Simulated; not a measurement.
# CdF2: stress in a strained cell

Aim: deform CdF2 (zz strain of +1 %) and compute stress, forces and field gradients with LAPW, PAW and all-electron datasets made for the crystal.

Program: an electronic-structure code. Level of theory: DFT LDA, scalar-relativistic. These are calculated values, not measurements.

## (1) Starting point

It takes space group Fm-3m (No. 225, cubic). Conventional cell: a = 5.388 Å, b = 5.388 Å, c = 5.388 Å, α = 90.00°, β = 90.00°, γ = 90.00°. Around Cd (site symmetry m-3m) lie 8 F at 2.33 Å. F (site symmetry -43m) is surrounded by 4 Cd at 2.33 Å.

As a file:

```cif
data_structure
_symmetry_space_group_name_H-M 'Fm-3m'
_symmetry_Int_Tables_number 225
_cell_length_a 5.3880
_cell_length_b 5.3880
_cell_length_c 5.3880
_cell_angle_alpha 90.000
_cell_angle_beta 90.000
_cell_angle_gamma 90.000
_cell_volume 156.42
loop_
_atom_site_label
_atom_site_type_symbol
_atom_site_symmetry_multiplicity
_atom_site_Wyckoff_symbol
_atom_site_fract_x
_atom_site_fract_y
_atom_site_fract_z
_atom_site_occupancy
Cd1 Cd 4 a 0.00000 0.00000 0.00000 1
F1 F 8 c 0.25000 0.75000 0.75000 1
```

The file gives the conventional cell by its symmetry; the runs use the cell typed in the input.

Atoms are numbered in the order of the input: Cd1, F2, F3.

## (2) After the deformation

Space group Fm-3m before, I4/mmm after.

## (3) All-electron LAPW

File input.yaml:

```yaml
crystal:
  lattice:
    - [0.0, 2.694, 2.72094]
    - [2.694, 0.0, 2.72094]
    - [2.694, 2.694, 0.0]
  atoms:
    - { symbol: Cd, position: [0.0, 0.0, 0.0] }
    - { symbol: F, position: [0.25, 0.25, 0.25] }
    - { symbol: F, position: [0.75, 0.75, 0.75] }
kpoints:
  mp_grid: { grid: [8, 8, 8] }
  band_path:
    path:
      - [0.0, 0.0, 0.0]
      - [0.0, 0.5, 0.5]
      - [0.25, 0.75, 0.5]
      - [0.0, 0.5, 0.0]
      - [0.0, 0.0, 0.0]
      - [0.5, 0.5, 0.0]
      - [0.3725370062, 0.6274629938, 0.0]
      - [-0.3725370062, 0.3725370062, 0.0]
      - [0.0, 0.0, 0.0]
    npoints: 5
scf:
  occupations: { method: fermi_dirac, width: 0.02 }
hamiltonian:
  xc: lda
  pseudopotentials: { kind: all_electron, lapw: { basis_error: 0.001 } }
output:
  forces: true
  stress: true
  eigenvalues: true
```

On the command line:

```bash
$ dft run input.yaml --threads 1 --pin off --max-ram 4096MiB --backend cpu --events-out ev --progress --plain --runs-dir out
```

The program printed:

```text
LAPW: plane waves up to 9.077 Å⁻¹, error target 1.0e-3 eV per atom; small_component_spin mean_spin; F in spheres of 1.053 Å, 7 of its electrons in bands, Dirac shells []; Cd in spheres of 1.288 Å, 30 of its electrons in bands, Dirac shells []
Engine: dft
Pseudopotentials: kind: all_electron
Pseudopotential: Cd, LAPW, valence charge 30, Koelling and Harmon's equation, gaussian nucleus
Pseudopotential: F, LAPW, valence charge 7, Koelling and Harmon's equation, gaussian nucleus
Functional definition: SPW92
  exchange = slater_x
  correlation = pw_c
Crystal: 3 atoms, lattice volume = 39.495 Å³
Basis set: ecut = 313.89539353199757 eV, 531 PW (Γ), exchange–correlation at level 2
Bands: 27, of which v1, the nominal top of the filled ones, is band 22 counted from 1 (21 counted from 0)
Symmetry: 16 space group operations
Space group: I4/mmm (ITA 139), of the structure as read, at distance tolerance 3.4e-5 Å
k-points: 59 of 512
Non-local potential: Cd, projectors of the file, none
Non-local potential: F, projectors of the file, none
Initial density: superposition of atomic densities (chi_scale 0.1, normalization cell, long waves kept (reshape's long-wave potential 0.00 eV rms))
Initial wavefunctions: plane waves of lowest kinetic energy (no species holds an atomic orbital)
Functional: x = slater, c = lda
iter 1 solved again at ethr=4.51e-3 eV; its pass at ethr=1.00e-1 eV (dr2=1.99e0 eV) is discarded
SCF iter   1: F=—  HF=-157509.940429 eV  |F-HF|=—  |Δ(HF+E_count)|=         —  Δρ=6.23e-2  dr2=1.99e0  ethr=4.51e-3  ⟨swp⟩=2.0  Hψ=9928  notcnv=0
preconditioner: auto → none  [insulator: Δε(μ)=3.925 eV  Ē_g=17.735 eV  σ=0.020 eV  W_gap=1.00  n_scr=14 (ndim 8)  ℏωp=30.1 eV  f_vac=0.126  D(μ)=0.00/eV (n_scr^D=0)  ε∞_Penn≈3.9]
iter 2 solved again at ethr=6.79e-5 eV; its pass at ethr=4.51e-3 eV (dr2=2.99e-2 eV) is discarded
SCF iter   2: F=—  HF=-157508.802940 eV  |F-HF|=—  |Δ(HF+E_count)|=    1.14e0  Δρ=1.17e-2  dr2=2.99e-2  ethr=6.79e-5  ⟨swp⟩=2.6  Hψ=8297  notcnv=0
SCF iter   3: F=—  HF=-157508.407827 eV  |F-HF|=—  |Δ(HF+E_count)|=   3.95e-1  Δρ=1.16e-2  dr2=7.29e-2  ethr=6.78e-5  ⟨swp⟩=3.0  Hψ=5684  notcnv=0
SCF iter   4: F=—  HF=-157508.382936 eV  |F-HF|=—  |Δ(HF+E_count)|=   2.49e-2  Δρ=5.93e-4  dr2=8.14e-5  ethr=6.78e-5  ⟨swp⟩=2.0  Hψ=4761  notcnv=0
SCF iter   5: F=—  HF=-157508.381913 eV  |F-HF|=—  |Δ(HF+E_count)|=   1.02e-3  Δρ=4.23e-4  dr2=6.94e-5  ethr=1.85e-7  ⟨swp⟩=3.0  Hψ=4829  notcnv=0
SCF iter   6: F=—  HF=-157508.381823 eV  |F-HF|=—  |Δ(HF+E_count)|=   9.03e-5  Δρ=2.64e-4  dr2=3.60e-5  ethr=1.58e-7  ⟨swp⟩=3.0  Hψ=4823  notcnv=0
SCF iter   7: F=—  HF=-157508.381806 eV  |F-HF|=—  |Δ(HF+E_count)|=   1.72e-5  Δρ=6.24e-5  dr2=2.01e-6  ethr=8.19e-8  ⟨swp⟩=2.0  Hψ=4543  notcnv=0
SCF iter   8: F=-157508.381805 eV  HF=-157508.381805 eV  |F-HF|=4.65e-8  |Δ(HF+E_count)|=   9.61e-7  Δρ=8.11e-6  dr2=3.39e-8  ethr=4.57e-9  ⟨swp⟩=2.0  Hψ=4543  notcnv=0
SCF 1 converged in 8 iterations: F = -157508.381805 eV  dr2 = 3.39e-8
NSCF: frozen V_eff on 41 k-points
SCF converged after 8 iterations
Free energy (F): -157508.381805 eV
Harris-Foulkes:  -157508.381805 eV  (|F-HF|=4.65e-8)
Internal energy: -157508.381805 eV  (E = F + TS)
E sigma→0 (E₀):  -157508.381805 eV
Fermi energy:    7.896582 eV
--- Per-component energies (eV) ---
  E_band       = -4268.905393
  E_kinetic    = 164679.721793
  E_xc         = -4607.228900
  E_electrostatic = -317580.874698  (all electrons and nuclei)
  E_smearing   = -0.000000  (= −TS)
  E_closure    = 0.000000  (closes the sum)
  E_atoms      = -157495.631609  (free atoms, spherical and without spin; not in F)
  Σ components = -157508.381805   (vs F -157508.381805, Δ=0.00e0)
  Basis errors (estimates in eV, not in F): energy 3.7e-4 per atom: plane waves 3.5e-4 (2.0e-4 summed), levels above the bands 0.0e0, relativity 3.8e-9, radial functions 2.1e-5, core shells 1.0e-7; eigenvalues (radial functions only) 1.6e-5; not estimated: angular momenta, meshes, grids; target (lapw.basis_error) 1.0e-3; muffin-tin radii F 1.053 Å, Cd 1.288 Å
--- Forces (eV/Å), atoms counted from 1 ---
  atom   1  Cd     0.00000000     0.00000000     0.00000000
  atom   2  F     -0.00000000     0.00000000     0.00000000
  atom   3  F     -0.00000000     0.00000000     0.00000000
  max |Σ_I F_I| component: 4.16e-17 eV/Å
--- Stress (GPa, compression-positive) ---
       -6.258841       0.000000       0.000000
        0.000000      -6.258841       0.000000
        0.000000       0.000000      -7.374673
  P = ⅓ Tr σ = -6.6308 GPa (-66.308 kbar)
--- Band table (eV; the first three rows and the last of 59) ---
  k-point 0: bands = ["-379.3642", "-379.3615", "-379.3542", "-379.3521", "-379.3521", "-91.6121", "-52.8015", "-52.8015", "-52.7977", "-13.9121", "-12.7688", "0.9027", "0.9068", "0.9068", "2.1412", "2.1471", "5.4473", "5.5325", "5.5325", "5.9955", "5.9955", "6.0250", "9.2544", "18.7489", "18.7489", "18.7732", "23.5356"]
  k-point 1: bands = ["-379.3642", "-379.3615", "-379.3542", "-379.3521", "-379.3521", "-91.6120", "-52.8017", "-52.8015", "-52.7978", "-13.8604", "-12.8143", "0.9629", "0.9667", "1.0722", "2.1229", "2.1281", "5.0113", "5.3809", "5.4230", "5.8877", "6.0096", "6.0207", "9.8499", "18.0365", "18.9825", "18.9921", "24.5540"]
  k-point 2: bands = ["-379.3642", "-379.3615", "-379.3542", "-379.3521", "-379.3521", "-91.6120", "-52.8024", "-52.8017", "-52.7982", "-13.7199", "-12.9375", "1.0985", "1.1060", "1.5207", "2.1085", "2.1105", "4.2651", "5.1018", "5.1316", "5.3534", "6.0475", "6.0490", "11.1593", "16.8698", "19.5745", "19.5877", "24.7789"]
  k-point 58: bands = ["-379.3642", "-379.3615", "-379.3542", "-379.3521", "-379.3521", "-91.6120", "-52.8024", "-52.8024", "-52.8001", "-13.4392", "-13.1340", "1.0949", "1.8821", "1.8821", "2.2614", "2.4145", "3.3645", "3.5112", "3.5112", "5.9400", "6.4141", "6.4141", "14.1644", "15.8105", "17.9533", "20.3631", "20.3631"]
```

Run time: 25 s. Hardware: 1 thread of Arm Neoverse V1, shared host; peak memory 0.41 GiB.

Read from it: pressure -6.63 GPa; gap 2.75 eV, indirect from P to Γ.

## (4) Frozen-core PAW

File input.yaml:

```yaml
crystal:
  lattice:
    - [0.0, 2.694, 2.72094]
    - [2.694, 0.0, 2.72094]
    - [2.694, 2.694, 0.0]
  atoms:
    - { symbol: Cd, position: [0.0, 0.0, 0.0] }
    - { symbol: F, position: [0.25, 0.25, 0.25] }
    - { symbol: F, position: [0.75, 0.75, 0.75] }
kpoints:
  mp_grid: { grid: [8, 8, 8] }
scf:
  occupations: { method: fermi_dirac, width: 0.02 }
hamiltonian:
  xc: lda
  pseudopotentials: { kind: paw }
output:
  forces: true
  stress: true
  eigenvalues: true
  efg: { contact_densities: true }
  write_density: true
  write_potential: true
  elf: true
  volumetric_format: npy
```

On the command line:

```bash
$ dft run input.yaml --threads 1 --pin off --max-ram 4096MiB --backend cpu --events-out ev --progress --plain --runs-dir out
```

The program printed:

```text
Cd: output.efg is read without spin–orbit coupling, which moves field gradients at and beside such atoms by some per cent and up to a factor of two; PAW files take it under magnetization.noncollinear and magnetization.spin_orbit
[... 1 set-up line as earlier in the session ...]
Pseudopotentials: kind: paw
Pseudopotential: Cd, paw, valence charge 20, recommended cutoff 420 eV (normal)
Pseudopotential: F, paw, valence charge 7, recommended cutoff 420 eV (normal)
[... 3 set-up lines as earlier in the session ...]
Crystal: 3 atoms, lattice volume = 39.495 Å³
Basis set: ecut = 420 eV, 749 PW (Γ)
Bands: 21, of which v1, the nominal top of the filled ones, is band 17 counted from 1 (16 counted from 0)
[... 2 set-up lines as earlier in the session ...]
k-points: 59 of 512
Non-local potential: Cd, projectors of the file, l = 0: 3, l = 1: 2, l = 2: 2, l = 3: 1
Non-local potential: F, projectors of the file, l = 0: 2, l = 1: 2, l = 2: 1
PAW form: soft (Blöchl's): semilocal exchange-correlation on the pseudo side does not see the compensation charge
PAW frozen core: Cd, regenerated for the run's functional, and the local potential with it (the file was generated under x = pbe(κ = 0.804, μ = 0.2195149727645171), c = pbe(β = 0.06672455060314922))
PAW frozen core: F, regenerated for the run's functional, and the local potential with it (the file was generated under x = pbe(κ = 0.804, μ = 0.2195149727645171), c = pbe(β = 0.06672455060314922))
PAW one-centre angular grid: Cd, 590 points (default); XC on 64 Gauss nodes
PAW one-centre angular grid: F, 110 points (default); XC on 64 Gauss nodes
Initial density: superposition of atomic densities (neutral atoms: chi_scale 0, normalization atom), corrected by the library's trained network
Initial wavefunctions: pseudopotential atomic-orbital guess
[... 1 set-up line as earlier in the session ...]
SCF iter   1: F=—  HF=-9706.346424 eV  |F-HF|=—  |Δ(HF+E_count)|=         —  Δρ=2.37e-2  dr2=1.58e-1  ethr=1.77e-3  ⟨swp⟩=5.2  Hψ=5197  notcnv=0
preconditioner: auto → none  [insulator: Δε(μ)=2.476 eV  Ē_g=15.934 eV  σ=0.020 eV  W_gap=1.00  n_scr=14 (ndim 8)  ℏωp=30.1 eV  f_vac=0.126  D(μ)=0.00/eV (n_scr^D=0)  ε∞_Penn≈4.6]
SCF iter   2: F=—  HF=-9706.309982 eV  |F-HF|=—  |Δ(HF+E_count)|=   3.64e-2  Δρ=1.30e-2  dr2=3.38e-2  ethr=4.64e-4  ⟨swp⟩=2.0  Hψ=2714  notcnv=0
SCF iter   3: F=—  HF=-9706.299568 eV  |F-HF|=—  |Δ(HF+E_count)|=   1.04e-2  Δρ=2.03e-3  dr2=7.87e-4  ethr=9.95e-5  ⟨swp⟩=2.0  Hψ=2229  notcnv=0
SCF iter   4: F=—  HF=-9706.299314 eV  |F-HF|=—  |Δ(HF+E_count)|=   2.54e-4  Δρ=8.59e-4  dr2=9.31e-5  ethr=2.32e-6  ⟨swp⟩=1.2  Hψ=1456  notcnv=0
SCF iter   5: F=—  HF=-9706.299278 eV  |F-HF|=—  |Δ(HF+E_count)|=   3.59e-5  Δρ=2.75e-5  dr2=1.45e-7  ethr=2.74e-7  ⟨swp⟩=2.0  Hψ=2006  notcnv=0
SCF iter   6: F=-9706.299278 eV  HF=-9706.299278 eV  |F-HF|=4.04e-10  |Δ(HF+E_count)|=   6.44e-9  Δρ=4.07e-6  dr2=2.85e-9  ethr=2.94e-10  ⟨swp⟩=7.5  Hψ=7103  notcnv=0
the search or the solves at the SCF's close seem to have found levels that the self-consistency loop had missed (the run counts 2). By its estimate they hold under 1e-12 electrons; where the run keeps them, the occupations were computed again with them
SCF 1 converged in 6 iterations: F = -9706.299278 eV  dr2 = 2.85e-9
SCF converged after 6 iterations
Free energy (F): -9706.299278 eV
Harris-Foulkes:  -9706.299278 eV  (|F-HF|=4.04e-10)
Internal energy: -9706.299278 eV  (E = F + TS)
E sigma→0 (E₀):  -9706.299278 eV
Fermi energy:    7.257565 eV
--- Per-component energies (eV) ---
  E_band       = -497.438002
  E_kinetic    = 913.932108
  E_local      = -4255.540903  (includes V_loc(G=0)·N_el)
  E_nonlocal   = 195.833183
  E_hartree    = 1874.697046
  E_xc         = -329.544418
  E_vxc        = -420.765778  (∫ρ·V_xc dr)
  E_paw        = -4325.341769  (= ΣΔE_a)
  E_vpaw       = -680.292468  (= ΣTr[D̂ρ^β])
  E_aug_tail   = 0.004035  (compensation charges beyond the density's cutoff)
  E_ewald      = -3781.331632
  E_core_change = 0.993072  (= ΣΔE_core)
  E_smearing   = -0.000000  (= −TS)
  E_closure    = -0.000000  (closes the sum)
  Σ components = -9706.299278   (vs F -9706.299278, Δ=0.00e0)
--- Forces (eV/Å), atoms counted from 1 ---
  atom   1  Cd     0.00000000     0.00000000     0.00000000
  atom   2  F     -0.00000000     0.00000000     0.00000000
  atom   3  F      0.00000000     0.00000000     0.00000000
  max |Σ_I F_I| component: 3.47e-18 eV/Å
--- Stress (GPa, compression-positive) ---
       -6.282795       0.000000       0.000000
        0.000000      -6.282795       0.000000
        0.000000      -0.000000      -7.402750
  P = ⅓ Tr σ = -6.6561 GPa (-66.561 kbar)
--- PAW observables at the nuclei: V_zz in 10²¹ V/m², potentials from the cell's mean, atoms counted from 1 ---
  atom   1  Cd V_zz =    -0.252134   η = 0.0000   by run symmetry: allowed
            electrostatic potential = -7705.833402 V   contact ρ = 1031642.982881 e/Å³
  atom   2  F  V_zz =    +0.288140   η = 0.0000   by run symmetry: allowed
            electrostatic potential = -739.655402 V   contact ρ = 3085.990290 e/Å³
  atom   3  F  V_zz =    +0.288140   η = 0.0000   by run symmetry: allowed
            electrostatic potential = -739.655402 V   contact ρ = 3085.990290 e/Å³
--- Band table (eV; the first three rows and the last of 59) ---
  k-point 0: bands = ["-92.2886", "-53.4665", "-53.4665", "-53.4624", "-14.5555", "-13.4102", "0.2590", "0.2632", "0.2632", "1.4949", "1.5004", "4.8037", "4.8888", "4.8888", "5.3498", "5.3498", "5.3796", "8.6228", "18.1082", "18.1082", "18.1326"]
  k-point 1: bands = ["-92.2886", "-53.4668", "-53.4666", "-53.4625", "-14.5037", "-13.4560", "0.3189", "0.3229", "0.4282", "1.4766", "1.4815", "4.3680", "4.7371", "4.7790", "5.2415", "5.3634", "5.3744", "9.2166", "17.3950", "18.3413", "18.3510"]
  k-point 2: bands = ["-92.2886", "-53.4675", "-53.4667", "-53.4629", "-14.3631", "-13.5796", "0.4543", "0.4619", "0.8766", "1.4622", "1.4639", "3.6221", "4.4576", "4.4876", "4.7087", "5.4011", "5.4027", "10.5228", "16.2280", "18.9323", "18.9454"]
  k-point 58: bands = ["-92.2885", "-53.4674", "-53.4674", "-53.4648", "-14.0822", "-13.7770", "0.4511", "1.2366", "1.2366", "1.6144", "1.7690", "2.7192", "2.8685", "2.8685", "5.2956", "5.7670", "5.7670", "13.5198", "15.1801", "17.3086", "19.7174"]
```

It took 4.4 s on 1 thread of Arm Neoverse V1, shared host; peak memory 0.36 GiB.

In short: pressure -6.66 GPa; gap on the k mesh 2.77 eV; Vzz Cd1 -0.25 (η = 0.00), F2 0.29 (η = 0.00) (10²¹ V/m²).

The fields are shown in the conventional cell of this run's space group, carried over from its grid by interpolation.

Density in a lattice plane of the grid's cell (edges 3.81 and 5.44 Å, at 0.000 of the third edge), which holds Cd and F.

Values in e/Å³, 12 rows by 8 columns:
```
11.52  4.61  0.44  0.29  0.44  0.29  0.44  4.61
 1.11  0.55  0.30  1.66  4.89  1.66  0.30  0.55
 0.10  0.10  0.33  4.42 13.98  4.42  0.33  0.10
 0.03  0.04  0.18  1.60  4.89  1.60  0.18  0.04
 0.01  0.02  0.06  0.24  0.44  0.24  0.06  0.02
 0.01  0.01  0.03  0.07  0.10  0.07  0.03  0.01
 0.01  0.02  0.06  0.24  0.44  0.24  0.06  0.02
 0.03  0.04  0.18  1.60  4.89  1.60  0.18  0.04
 0.10  0.10  0.33  4.42 13.98  4.42  0.33  0.10
 1.11  0.55  0.30  1.66  4.89  1.66  0.30  0.55
11.52  4.61  0.44  0.29  0.44  0.29  0.44  4.61
26.61 10.62  0.71  0.13  0.10  0.13  0.71 10.62
```
Columns run along the first of these edges and rows up along the second, over one cell in 8 and 12 even steps from the bottom left corner. Atoms in the plane (fractional): Cd at (0.00, 0.00), F at (0.50, 0.75), F at (0.50, 0.25).

ELF in the same plane.

Values, 12 rows by 8 columns:
```
0.63 0.47 0.14 0.26 0.51 0.26 0.14 0.47
0.30 0.19 0.14 0.77 0.77 0.77 0.14 0.19
0.07 0.06 0.45 0.78 0.41 0.78 0.45 0.06
0.02 0.04 0.39 0.78 0.77 0.78 0.39 0.04
0.00 0.01 0.11 0.37 0.51 0.37 0.11 0.01
0.00 0.00 0.02 0.03 0.03 0.03 0.02 0.00
0.00 0.01 0.11 0.37 0.51 0.37 0.11 0.01
0.02 0.04 0.39 0.78 0.77 0.78 0.39 0.04
0.07 0.06 0.45 0.78 0.41 0.78 0.45 0.06
0.30 0.19 0.14 0.77 0.77 0.77 0.14 0.19
0.63 0.47 0.14 0.26 0.51 0.26 0.14 0.47
0.92 0.62 0.25 0.05 0.03 0.05 0.25 0.62
```
Columns run along the first of these edges and rows up along the second, over one cell in 8 and 12 even steps from the bottom left corner. Atoms in the plane (fractional): Cd at (0.00, 0.00), F at (0.50, 0.75), F at (0.50, 0.25).

Both are smooth fields of the valence electrons: close to the nuclei they are not physical.

Maxima of ELF outside the ion cores: 0.82 in the shell around F, 0.5 Å from F.

[end of part 1 of 2]
